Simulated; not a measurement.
**MgBr+ (triplet): correlated methods under varied settings at distance Br1–Mg2 = 3.844 Å**

What do other methods and options give for MgBr+ (triplet) at this geometry, and how long do they take?

The runs use an electronic-structure code, Gaussian basis; the settings change from run to run.

47 further runs of the same task are left out: 22 for a known fault of the program, 2 for a mislabelled method, 19 that didn't finish, 4 set aside as unsound or not needed.

## Step 1: What is computed

The geometry derives from a PBE0/def2-TZVP stationary point (not a proven minimum). One bond is set to the value named and the two fragments are kept rigid. No spin-orbit coupling is included. The filled d shell of Br may be among the frozen orbitals whatever the setting's name suggests; the logs give the count.

2 atoms, charge 1, spin multiplicity 3.

Atoms are counted from 1 here; the program's logs count them from 0.

No contacts short enough for the rule that draws bonds.

## Step 2: CCSDT(Q)/B on UHF/6-31G

in.yaml reads:

```yaml
crystal:
  periodic: [false, false, false]
  atoms:
    - {symbol: Br, position_ang: [0.000000, 0.000000, 0.000000]}
    - {symbol: Mg, position_ang: [0.000000, 0.000000, 3.844000]}
basis:
  gaussian: {orbitals: 6-31G}
total_charge: 1
magnetization: {spin_polarized: true, initial_magnetization: 2}
correlation: {method: ccsdt_q_b, electrons: outside_noble_gas}
accuracy: high
```

On the command line:

```console
dft run in.yaml --threads 1 --pin off --events-out ev --progress --plain --max-ram 2393MiB
```

The program printed:

```text
Functional definition: HF
  name "HF"
  cite "Fock, Z. Phys. 61, 126 (1930) doi:10.1007/BF01340294"
  parent pbe
  exchange = exact_x
  correlation = 0
648 factors; integrals over basis functions are off by at most 3.8e-9 eV
mean field evaluation 1: about -75412.8365 eV, gradient 1.1e1 eV
mean field evaluation 2: about -75412.8469 eV, gradient 1.1e1 eV
mean field evaluation 4: about -75413.5182 eV, gradient 7.4e-1 eV
mean field evaluation 8: about -75413.5357 eV, gradient 3.7e-4 eV
mean field evaluation 16: about -75412.8365 eV, gradient 1.1e1 eV
mean field evaluation 32: about -75412.7939 eV, gradient 6.1e0 eV
mean field evaluation 64: about -75413.2536 eV, gradient 7.0e-3 eV
mean field evaluation 96: about -75409.5237 eV, gradient 2.2e0 eV
mean field evaluation 128: about -75409.0790 eV, gradient 2.9e0 eV
mean field evaluation 160: about -75409.1254 eV, gradient 7.4e0 eV
mean field -75413.53565505 eV, -2771.3963181928 hartree, gradient 2.1e-8 eV, S^2 2.001074; 8 other end points of the search recorded, 0 dependent functions left out
determinant -75413.53565505 eV, -2771.3963181928 hartree, with singles and doubles -75414.37036048 eV, -2771.4269930515 hartree
determinant -75413.25468681 eV, -2771.3859928001 hartree, with singles and doubles -75414.07137007 eV, -2771.4160053564 hartree
determinant -75413.53565505 eV, -2771.3963181928 hartree, with singles and doubles -75414.39881958 eV, -2771.4280389042 hartree
determinant -75413.25468681 eV, -2771.3859928001 hartree, with singles and doubles -75414.09434031 eV, -2771.4168494974 hartree
19 core orbitals not correlated: weight in the atoms' cores, before any rotation towards them, 1.000 or more for the frozen orbitals, at most 0.000 for the correlated occupied ones
reference -75413.53565505 eV, -2771.3963181928 hartree; 5, 3 occupied and 18, 20 virtual orbitals, 648 factors
second order -0.71479052 eV of doubles, -0.00000000 eV of singles
cycle   1  -0.82139615 eV  change   -1.1e-1 eV  update   2.9e-2
cycle   2  -0.87016548 eV  change   -4.9e-2 eV  update   1.2e-2
cycle   3  -0.87692877 eV  change   -6.8e-3 eV  update   6.2e-3
cycle   4  -0.87704514 eV  change   -1.2e-4 eV  update   3.3e-3
cycle   5  -0.87660394 eV  change    4.4e-4 eV  update   1.3e-3
cycle   6  -0.87666913 eV  change   -6.5e-5 eV  update   6.6e-4
cycle   7  -0.87672659 eV  change   -5.7e-5 eV  update   3.7e-4
cycle   8  -0.87674471 eV  change   -1.8e-5 eV  update   2.0e-4
cycle   9  -0.87675532 eV  change   -1.1e-5 eV  update   1.0e-4
cycle  10  -0.87675657 eV  change   -1.3e-6 eV  update   5.0e-5
cycle  11  -0.87674855 eV  change    8.0e-6 eV  update   2.8e-5
cycle  12  -0.87675193 eV  change   -3.4e-6 eV  update   1.3e-5
cycle  13  -0.87675390 eV  change   -2.0e-6 eV  update   7.3e-6
cycle  14  -0.87675505 eV  change   -1.2e-6 eV  update   3.9e-6
cycle  15  -0.87675531 eV  change   -2.5e-7 eV  update   2.1e-6
cycle  16  -0.87675535 eV  change   -4.8e-8 eV  update   1.0e-6
cycle  17  -0.87675542 eV  change   -6.7e-8 eV  update   3.3e-7
cycle  18  -0.87675544 eV  change   -2.3e-8 eV  update   2.5e-7
cycle  19  -0.87675544 eV  change    1.2e-9 eV  update   1.1e-7
cycle  20  -0.87675543 eV  change    8.9e-9 eV  update   4.3e-8
cycle  21  -0.87675542 eV  change    9.0e-9 eV  update   2.7e-8
cycle  22  -0.87675542 eV  change   7.9e-10 eV  update   1.1e-8
cycle  23  -0.87675542 eV  change    5.3e-9 eV  update   7.6e-9
cycle  24  -0.87675542 eV  change    1.3e-9 eV  update   4.2e-9
cycle  25  -0.87675542 eV  change  -1.7e-11 eV  update   3.0e-9
cycle  26  -0.87675542 eV  change  -3.5e-10 eV  update   1.8e-9
cycle  27  -0.87675542 eV  change  -1.3e-10 eV  update  9.4e-10
perturbative correction 0.00063937 eV, 0.0000234964 hartree
Total energy: -75414.41177110 eV, -2771.4285148637 hartree
```

Wall time 23 s (1 thread of Intel Xeon at 2.50GHz, shared host).

From the report: ⟨S²⟩ of the determinant 2.001 (pure triplet: 2.00); correlation -0.8761 eV; T1 0.010; largest double amplitude 0.04.

## Step 3: BCCD on ROHF/def2-SVP

in.yaml reads:

```yaml
crystal:
  periodic: [false, false, false]
  atoms:
    - {symbol: Br, position_ang: [0.000000, 0.000000, 0.000000]}
    - {symbol: Mg, position_ang: [0.000000, 0.000000, 3.844000]}
basis:
  gaussian: {orbitals: def2-SVP, fitting: {mean_field: def2-universal-jkfit}}
total_charge: 1
magnetization: {spin_polarized: false, initial_magnetization: 2}
correlation: {method: bccd, electrons: outside_noble_gas}
output: {forces: true}
```

Same command.

The program printed:

```text
Functional definition: HF
  name "HF"
  cite "Fock, Z. Phys. 61, 126 (1930) doi:10.1007/BF01340294"
  parent pbe
  exchange = exact_x
  correlation = 0
378 factors; integrals over basis functions are off by at most 2.1e-1 eV
mean field evaluation 1: about -75412.3179 eV, gradient 1.6e1 eV
mean field evaluation 2: about -75412.9971 eV, gradient 8.6e0 eV
mean field evaluation 4: about -75413.0766 eV, gradient 2.2e-1 eV
mean field evaluation 8: about -75412.9972 eV, gradient 8.6e0 eV
mean field evaluation 16: about -75412.7646 eV, gradient 2.6e-4 eV
mean field evaluation 32: about -75413.0643 eV, gradient 6.9e-1 eV
mean field evaluation 64: about -75413.0314 eV, gradient 3.0e0 eV
mean field -75413.07764577 eV, -2771.3794866621 hartree, gradient 2.9e-6 eV, S^2 2.000000; 8 other end points of the search recorded, 0 dependent functions left out
mean field evaluation 96: about -75413.0049 eV, gradient 1.6e0 eV
determinant -75413.07764577 eV, -2771.3794866621 hartree, with singles and doubles -75416.27525161 eV, -2771.4969965094 hartree
determinant -75412.76456206 eV, -2771.3679810479 hartree, with singles and doubles -75415.95554830 eV, -2771.4852476293 hartree
determinant -75413.07764577 eV, -2771.3794866621 hartree, with singles and doubles -75416.28486433 eV, -2771.4973497703 hartree
determinant -75412.76456206 eV, -2771.3679810479 hartree, with singles and doubles -75415.96151686 eV, -2771.4854669699 hartree
19 core orbitals not correlated: weight in the atoms' cores, before any rotation towards them, 1.000 or more for the frozen orbitals, at most 0.000 for the correlated occupied ones
reference -75413.07764577 eV, -2771.3794866621 hartree; 5, 3 occupied and 26, 28 virtual orbitals, 378 factors
second order -2.74766107 eV of doubles, -0.06690634 eV of singles
cycle   1  -3.20882292 eV  change   -1.6e-3 eV  update   9.4e-4
cycle   2  -3.20854530 eV  change    2.8e-4 eV  update   3.0e-4
cycle   3  -3.20843423 eV  change    1.1e-4 eV  update   1.1e-4
cycle   4  -3.20841881 eV  change    1.5e-5 eV  update   4.2e-5
cycle   5  -3.20842528 eV  change   -6.5e-6 eV  update   1.7e-5
cycle   6  -3.20842728 eV  change   -2.0e-6 eV  update   6.1e-6
cycle   7  -3.20842737 eV  change   -8.8e-8 eV  update   2.1e-6
cycle   8  -3.20842724 eV  change    1.3e-7 eV  update   8.3e-7
cycle   9  -3.20842708 eV  change    1.6e-7 eV  update   3.4e-7
cycle  10  -3.20842709 eV  change   -1.0e-8 eV  update   1.4e-7
the calculation of the forces begins
Total energy: -75416.28607286 eV, -2771.4973941830 hartree
Atom 0 at     0.000000     0.000000     0.000000 Å, force     0.000000    -0.000000     0.249628 eV/Å
Atom 1 at     0.000000     0.000000     3.844000 Å, force    -0.000000     0.000000    -0.249628 eV/Å
Dipole moment:     0.000000    -0.000000     2.500273 e Å
```

It took 22 s on 1 thread of Intel Xeon at 2.50GHz, shared host.

From the report: correlation -3.2084 eV; largest double amplitude 0.05.

## Step 4: CCSD on UHF/cc-pVDZ

in.yaml reads:

```yaml
crystal:
  periodic: [false, false, false]
  atoms:
    - {symbol: Br, position_ang: [0.000000, 0.000000, 0.000000]}
    - {symbol: Mg, position_ang: [0.000000, 0.000000, 3.844000]}
basis:
  gaussian: {orbitals: cc-pVDZ}
total_charge: 1
magnetization: {spin_polarized: true, initial_magnetization: 2}
correlation: {method: ccsd, electrons: all, diis_vectors: 12}
accuracy: high
```

The command is unchanged.

The program printed:

```text
Functional definition: HF
  name "HF"
  cite "Fock, Z. Phys. 61, 126 (1930) doi:10.1007/BF01340294"
  parent pbe
  exchange = exact_x
  correlation = 0
805 factors; integrals over basis functions are off by at most 4.6e-9 eV
mean field evaluation 1: about -75422.0901 eV, gradient 1.0e1 eV
mean field evaluation 2: about -75422.1049 eV, gradient 1.0e1 eV
mean field evaluation 4: about -75422.8811 eV, gradient 8.1e-1 eV
mean field evaluation 8: about -75422.8970 eV, gradient 2.2e-3 eV
mean field evaluation 16: about -75422.8178 eV, gradient 3.1e0 eV
mean field evaluation 32: about -75421.9155 eV, gradient 7.6e0 eV
mean field evaluation 64: about -75421.9155 eV, gradient 7.6e0 eV
mean field evaluation 96: about -75422.2071 eV, gradient 7.8e0 eV
mean field evaluation 128: about -75422.8970 eV, gradient 8.4e-4 eV
mean field evaluation 160: about -75421.7301 eV, gradient 8.3e0 eV
mean field evaluation 192: about -75422.8970 eV, gradient 1.2e-2 eV
mean field -75422.89697812 eV, -2771.7403404702 hartree, gradient 1.6e-8 eV, S^2 2.005927; 9 other end points of the search recorded, 0 dependent functions left out
determinant -75422.89697812 eV, -2771.7403404702 hartree, with singles and doubles -75426.40802836 eV, -2771.8693691867 hartree
determinant -75422.58894277 eV, -2771.7290203800 hartree, with singles and doubles -75426.09289672 eV, -2771.8577883125 hartree
determinant -75422.89697812 eV, -2771.7403404702 hartree, with singles and doubles -75426.41413715 eV, -2771.8695936804 hartree
determinant -75422.58894277 eV, -2771.7290203800 hartree, with singles and doubles -75426.09734158 eV, -2771.8579516579 hartree
reference -75422.89697812 eV, -2771.7403404702 hartree; 24, 22 occupied and 21, 23 virtual orbitals, 805 factors
second order -3.17750753 eV of doubles, -0.00000000 eV of singles
cycle   1  -3.51715899 eV  change    3.5e-8 eV  update   2.0e-6
cycle   2  -3.51715900 eV  change   -1.4e-8 eV  update   1.3e-6
cycle   3  -3.51715892 eV  change    8.9e-8 eV  update   7.9e-7
cycle   4  -3.51715889 eV  change    2.7e-8 eV  update   1.9e-7
cycle   5  -3.51715890 eV  change   -1.5e-8 eV  update   8.4e-8
cycle   6  -3.51715891 eV  change   -2.8e-9 eV  update   3.4e-8
cycle   7  -3.51715892 eV  change   -1.5e-8 eV  update   1.5e-8
cycle   8  -3.51715871 eV  change    2.1e-7 eV  update   4.9e-8
cycle   9  -3.51715868 eV  change    2.9e-8 eV  update   1.3e-8
cycle  10  -3.51715868 eV  change    4.3e-9 eV  update   3.7e-9
Total energy: -75426.41413680 eV, -2771.8695936677 hartree
```

It took 58 s on 1 thread of Intel Xeon at 2.50GHz, shared host; peak memory 0.25 GiB.

From the report: ⟨S²⟩ of the determinant 2.006 (pure triplet: 2.00); correlation -3.5172 eV; T1 0.003; largest double amplitude 0.05.

## Step 5: The runs in one table

```tsv
level	correlated	functions	energy (eV)	time
CCSDT(Q)/B on UHF/6-31G	outside noble gas	42	-75414.4118	23 s
BCCD on ROHF/def2-SVP	outside noble gas	50	-75416.2861	22 s
CCSD on UHF/cc-pVDZ	all	45	-75426.4141	58 s
```

## Step 6: Outcome

```
quantity                        value
    runs                            3
quickest  BCCD on ROHF/def2-SVP, 22 s
 slowest    CCSD on UHF/cc-pVDZ, 58 s
```

In words: Total energies in different bases, with other cores or another treatment of relativity can't be set against each other. CCSD on UHF/cc-pVDZ took 3 times as long as BCCD on ROHF/def2-SVP; the jobs differ in more than the method.
